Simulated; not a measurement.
# La2CuSn4 (Amm2): La in place of Cu and Cu in place of La

What happens around La in place of Cu and Cu in place of La in La2CuSn4 (Amm2)? The defect sits in a supercell of 28 host atoms, whose cell is held.

All numbers below are computed with an electronic-structure code (DFT PBEsol, scalar-relativistic, plane waves, PAW).

## (1) The structure to begin with

The cell holds 28 atoms (Cu4La8Sn16): a = 8.973 Å, b = 9.304 Å, c = 9.975 Å, α = 83.77°, β = 63.27°, γ = 76.05°.

Coordinates:

```xyz
28
Lattice="0.0000 -8.9732 0.0000 0.0000 -2.2433 9.0291 -8.9089 -4.4866 0.0000" Properties=species:S:1:pos:R:3 pbc="T T T"
La   -4.4133   -6.7070    3.3837
Cu   -4.4545  -11.2165    3.4286
Cu    0.0000   -2.2433    3.4286
Cu    0.0000   -6.7299    3.4286
La   -4.4545   -6.7299    7.2850
La   -4.4545  -11.2165    7.2850
Cu    0.0165   -2.2605    7.3137
La    0.0000   -6.7299    7.2850
La   -2.2272   -8.9732    2.0517
La   -2.2272   -4.4866    2.0517
La   -6.6817   -8.9732    2.0517
La   -6.6817   -4.4866    2.0517
Sn   -4.3747   -8.9892    4.8414
Sn   -4.4591   -4.4892    4.8001
Sn    0.0000   -4.4866    4.8121
Sn    0.0000   -8.9732    4.8121
Sn   -2.2578   -6.7260    4.8064
Sn   -2.2272  -11.2165    4.8105
Sn   -6.6583   -6.7301    4.8463
Sn   -6.6817  -11.2165    4.8105
Sn   -4.4347   -6.7848    0.9067
Sn   -4.4545  -11.2165    0.9115
Sn    0.0000   -2.2433    0.9115
Sn    0.0000   -6.7299    0.9115
Sn   -2.2272   -8.9732    8.1217
Sn   -2.2272   -4.4866    8.1217
Sn   -6.6817   -8.9732    8.1217
Sn   -6.6817  -13.4597    8.1217
```

The host was relaxed before at PBEsol: a = 4.454 Å, b = 4.487 Å, c = 18.058 Å, α = 90.00°, β = 90.00°, γ = 90.00° (conventional cell), 25.778 Å³/atom.

Places, in fractions of the supercell: La in place of Cu at (0.405, 0.380, 0.500); Cu in place of La at (0.048, 0.807, 0.000). Its neighbours start displaced at random, with a spread of 0.03 Å in each coordinate.

## (2) The perfect crystal in the supercell of 28 atoms

Contents of input.yaml:

```yaml
crystal:
  lattice:
    - [0.0, -8.9731612463, 0.0]
    - [0.0, -2.2432903116, 9.0290648063]
    - [-8.9089446471, -4.4865806232, 0.0]
  atoms:
    - { symbol: Cu, position: [0.4050684003, 0.3797263988, 0.5] }
    - { symbol: Cu, position: [0.9050684003, 0.3797263988, 0.5] }
    - { symbol: Cu, position: [0.1550684003, 0.3797263988, 0.0] }
    - { symbol: Cu, position: [0.6550684003, 0.3797263988, 0.0] }
    - { symbol: La, position: [0.2982889739, 0.8068441043, 0.5] }
    - { symbol: La, position: [0.7982889739, 0.8068441043, 0.5] }
    - { symbol: La, position: [0.0482889739, 0.8068441043, 0.0] }
    - { symbol: La, position: [0.5482889739, 0.8068441043, 0.0] }
    - { symbol: La, position: [0.8181916342, 0.2272334631, 0.25] }
    - { symbol: La, position: [0.3181916342, 0.2272334631, 0.25] }
    - { symbol: La, position: [0.5681916342, 0.2272334631, 0.75] }
    - { symbol: La, position: [0.0681916342, 0.2272334631, 0.75] }
    - { symbol: Sn, position: [0.6167612322, 0.5329550714, 0.5] }
    - { symbol: Sn, position: [0.1167612322, 0.5329550714, 0.5] }
    - { symbol: Sn, position: [0.3667612322, 0.5329550714, 0.0] }
    - { symbol: Sn, position: [0.8667612322, 0.5329550714, 0.0] }
    - { symbol: Sn, position: [0.4918049432, 0.5327802271, 0.25] }
    - { symbol: Sn, position: [0.9918049432, 0.5327802271, 0.25] }
    - { symbol: Sn, position: [0.2418049432, 0.5327802271, 0.75] }
    - { symbol: Sn, position: [0.7418049432, 0.5327802271, 0.75] }
    - { symbol: Sn, position: [0.4747620542, 0.1009517833, 0.5] }
    - { symbol: Sn, position: [0.9747620542, 0.1009517833, 0.5] }
    - { symbol: Sn, position: [0.2247620542, 0.1009517833, 0.0] }
    - { symbol: Sn, position: [0.7247620542, 0.1009517833, 0.0] }
    - { symbol: Sn, position: [0.650124512, 0.899501952, 0.25] }
    - { symbol: Sn, position: [0.150124512, 0.899501952, 0.25] }
    - { symbol: Sn, position: [0.400124512, 0.899501952, 0.75] }
    - { symbol: Sn, position: [0.900124512, 0.899501952, 0.75] }
basis:
  ecutwfc: 420
  xc_grid: 2
kpoints:
  mp_grid: { grid: [3, 3, 3], shift: [0.0, 0.0, 0.0] }
hamiltonian:
  xc: pbesol
scf:
  occupations: { method: gaussian, width: 0.05 }
output:
  forces: true
  stress: true
  eigenvalues: true
  write_density: true
  write_potential: true
  elf: true
  volumetric_format: npy
```

Command:

```bash
dft run input.yaml --threads 8 --pin off --max-ram 14336MiB --backend cpu --events-out ev --progress --plain --runs-dir out
```

The log of the run, cut to the lines that bear on the results:

```text
Warning: RAYON_NUM_THREADS=8 ignored (pool sized by the plan → 8); use --threads N
[...]
Pseudopotentials: kind: paw
Pseudopotential: Cu, paw, valence charge 19, recommended cutoff 420 eV (normal), Cu.paw
Pseudopotential: La, paw, valence charge 11, recommended cutoff 420 eV (normal), La.paw
Pseudopotential: Sn, paw, valence charge 14, recommended cutoff 420 eV (normal), Sn.paw
Functional definition: PBEsol
[...]
Crystal: 28 atoms, lattice volume = 721.796 Å³
Basis set: ecut = 420 eV, 14077 PW (Γ), exchange–correlation on 120×128×144 points (8 copies of the dense FFT grid, shifted against one another)
Bands: 233, of which v1, the nominal top of the filled ones, is band 194 counted from 1 (193 counted from 0)
Symmetry: 8 space group operations
Space group: Amm2 (ITA 38), of the structure as read, at distance tolerance 9.0e-5 Å
k-points: 10 of 27 (time reversal used)
[...]
SCF iter   1: F=—  HF=-170859.922380 eV  |F-HF|=—  |Δ(HF+E_count)|=         —  Δρ=4.99e-3  dr2=2.42e-1  ethr=1.77e-3  ⟨swp⟩=7.3  Hψ=9736  notcnv=0
[...]
SCF iter   9: F=-170859.877931 eV  HF=-170859.877931 eV  |F-HF|=4.40e-8  |Δ(HF+E_count)|=   3.54e-8  Δρ=2.57e-6  dr2=3.35e-8  ethr=2.58e-11  ⟨swp⟩=17.9  Hψ=21822  notcnv=0
[...]
SCF converged after 9 iterations
Free energy (F): -170859.877931 eV
[...]
E sigma→0 (E₀):  -170859.869352 eV
Entropy (-TS):   -0.017157 eV (-0.613 meV/atom)
Fermi energy:    11.921077 eV
[...]
--- Forces (eV/Å), atoms counted from 1 ---
  atom   1  Cu    -0.00000000     0.01383183     0.01308257
  atom   2  Cu    -0.00000000     0.01383183     0.01308257
  atom   3  Cu    -0.00000000     0.01383183     0.01308257
  atom   4  Cu    -0.00000000     0.01383183     0.01308257
  atom   5  La     0.00000000    -0.00730151    -0.07012046
  atom   6  La     0.00000000    -0.00730151    -0.07012046
  atom   7  La     0.00000000    -0.00730151    -0.07012046
  atom   8  La     0.00000000    -0.00730151    -0.07012046
[...]
--- Stress (GPa, compression-positive) ---
        0.401996       0.000000       0.000000
        0.000000       0.058839      -0.044848
        0.000000      -0.044848      -0.439628
  P = ⅓ Tr σ = 0.0071 GPa (0.071 kbar)
--- Band table (eV; the first three rows and the last of 10) ---
[...]
```

Wall time 31 s (8 threads of Intel Xeon Platinum 8488C (Sapphire Rapids), shared host); peak memory 6.2 GiB.

In short: volume 25.778 Å³/atom, pressure 0.01 GPa, metallic.

## (3) Charge 0, atoms relaxed

input.yaml: that of step 2 with these lines changed.

```diff
@@ -6,3 +6,3 @@
   atoms:
-    - { symbol: Cu, position: [0.4050684003, 0.3797263988, 0.5] }
+    - { symbol: La, position: [0.4060759278, 0.3747526576, 0.4953825593] }
     - { symbol: Cu, position: [0.9050684003, 0.3797263988, 0.5] }
@@ -12,3 +12,3 @@
     - { symbol: La, position: [0.7982889739, 0.8068441043, 0.5] }
-    - { symbol: La, position: [0.0482889739, 0.8068441043, 0.0] }
+    - { symbol: Cu, position: [0.0503345871, 0.8100159217, -0.0018493856] }
     - { symbol: La, position: [0.5482889739, 0.8068441043, 0.0] }
@@ -18,11 +18,11 @@
     - { symbol: La, position: [0.0681916342, 0.2272334631, 0.75] }
-    - { symbol: Sn, position: [0.6167612322, 0.5329550714, 0.5] }
-    - { symbol: Sn, position: [0.1167612322, 0.5329550714, 0.5] }
+    - { symbol: Sn, position: [0.6222138716, 0.5362062439, 0.491050755] }
+    - { symbol: Sn, position: [0.1171287732, 0.5316274782, 0.5005203349] }
     - { symbol: Sn, position: [0.3667612322, 0.5329550714, 0.0] }
     - { symbol: Sn, position: [0.8667612322, 0.5329550714, 0.0] }
-    - { symbol: Sn, position: [0.4918049432, 0.5327802271, 0.25] }
+    - { symbol: Sn, position: [0.4897797354, 0.5323245346, 0.253426136] }
     - { symbol: Sn, position: [0.9918049432, 0.5327802271, 0.25] }
-    - { symbol: Sn, position: [0.2418049432, 0.5327802271, 0.75] }
+    - { symbol: Sn, position: [0.2421594677, 0.5367409521, 0.7473688774] }
     - { symbol: Sn, position: [0.7418049432, 0.5327802271, 0.75] }
-    - { symbol: Sn, position: [0.4747620542, 0.1009517833, 0.5] }
+    - { symbol: Sn, position: [0.4821273872, 0.1004149551, 0.4977859768] }
     - { symbol: Sn, position: [0.9747620542, 0.1009517833, 0.5] }
@@ -45,3 +45,3 @@
   forces: true
-  stress: true
+  stress: false
   eigenvalues: true
@@ -51 +51,5 @@
   volumetric_format: npy
+relax:
+  adjacent_minimum: "off"
+  f_tol: 0.03
+  max_steps: 40
```

Command:

```bash
dft run input.yaml --threads 8 --pin off --max-ram 14336MiB --backend cpu --events-out ev --progress --plain --runs-dir out
```

The log of the run, cut to the lines that bear on the results:

```text
Warning: RAYON_NUM_THREADS=8 ignored (pool sized by the plan → 8); use --threads N
[...]
[... 5 set-up lines as earlier in the session ...]
[...]
Crystal: 28 atoms, lattice volume = 721.796 Å³
Basis set: ecut = 420 eV, 14077 PW (Γ), exchange–correlation on 120×128×144 points (8 copies of the dense FFT grid, shifted against one another)
Bands: 233, of which v1, the nominal top of the filled ones, is band 194 counted from 1 (193 counted from 0)
Symmetry: 1 space group operations
Space group: P1 (ITA 1), of the structure as read, at distance tolerance 9.0e-5 Å
k-points: 14 of 27 (time reversal used)
[...]
relax step   7: F+E_penalty+E_count = -170854.51458351 eV  Δ(F+E_penalty+E_count) = -3.782e-1 eV  max|allowed force component| = 6.016e-1 eV/Å  Δτ_max = 0.1969 Å  (7 SCF iters, dr2 threshold 1.00e-4 eV, accepted)
[...]
relax step  10: F+E_penalty+E_count = -170855.56379187 eV  Δ(F+E_penalty+E_count) = -3.458e-1 eV  max|allowed force component| = 3.607e-1 eV/Å  Δτ_max = 0.1950 Å  (7 SCF iters, dr2 threshold 1.00e-4 eV, accepted)
[...]
relax step  13: F+E_penalty+E_count = -170856.17531124 eV  Δ(F+E_penalty+E_count) = -1.007e-1 eV  max|allowed force component| = 2.673e-1 eV/Å  Δτ_max = 0.2000 Å  (8 SCF iters, dr2 threshold 6.00e-6 eV, accepted)
relax step  14: F+E_penalty+E_count = -170856.16926687 eV  Δ(F+E_penalty+E_count) = +6.044e-3 eV  max|allowed force component| = 2.754e-1 eV/Å  Δτ_max = 0.1941 Å  (8 SCF iters, dr2 threshold 1.44e-5 eV, rejected (line search))
relax step  15: F+E_penalty+E_count = -170856.21953224 eV  Δ(F+E_penalty+E_count) = -4.422e-2 eV  max|allowed force component| = 1.008e-1 eV/Å  Δτ_max = 0.0947 Å  (10 SCF iters, accepted)
```

## (4) More of the same log: La_Cu+Cu_La, charge +0, atoms relaxed at the host's cell

The log, continued, cut to the lines that bear on the results:

```text
relax step  16: F+E_penalty+E_count = -170856.23174080 eV  Δ(F+E_penalty+E_count) = -1.221e-2 eV  max|allowed force component| = 4.857e-2 eV/Å  Δτ_max = 0.1000 Å  (9 SCF iters, dr2 threshold 1.44e-6 eV, accepted)
[...]
relax step  19: F+E_penalty+E_count = -170856.23781122 eV  Δ(F+E_penalty+E_count) = +2.409e-3 eV  max|allowed force component| = 4.744e-2 eV/Å  Δτ_max = 0.2000 Å  (11 SCF iters, rejected (line search))
[...]
relax step  20: F+E_penalty+E_count = -170856.24186067 eV  Δ(F+E_penalty+E_count) = -1.640e-3 eV  max|allowed force component| = 2.329e-2 eV/Å  Δτ_max = 0.0975 Å  (11 SCF iters, accepted)
SCF converged after 11 iterations
Free energy (F): -170856.241861 eV
[...]
E sigma→0 (E₀):  -170856.234698 eV
Entropy (-TS):   -0.014326 eV (-0.512 meV/atom)
Fermi energy:    11.930958 eV
[...]
--- Forces (eV/Å), atoms counted from 1 ---
  atom   1  La    -0.00082080    -0.00744567     0.00406057
  atom   2  Cu     0.00086310     0.00243614     0.00362375
  atom   3  Cu     0.00093474     0.00550738    -0.00581617
  atom   4  Cu     0.00548101    -0.00249978    -0.00462837
  atom   5  La     0.00233876    -0.00078837    -0.00021700
  atom   6  La     0.00696806    -0.00572830    -0.00780812
  atom   7  Cu     0.00259652    -0.00270552     0.00643388
  atom   8  La     0.00496666    -0.00153902     0.00068787
[...]
--- Band table (eV; the first three rows and the last of 14) ---
[...]
```

[end of part 1 of 2]
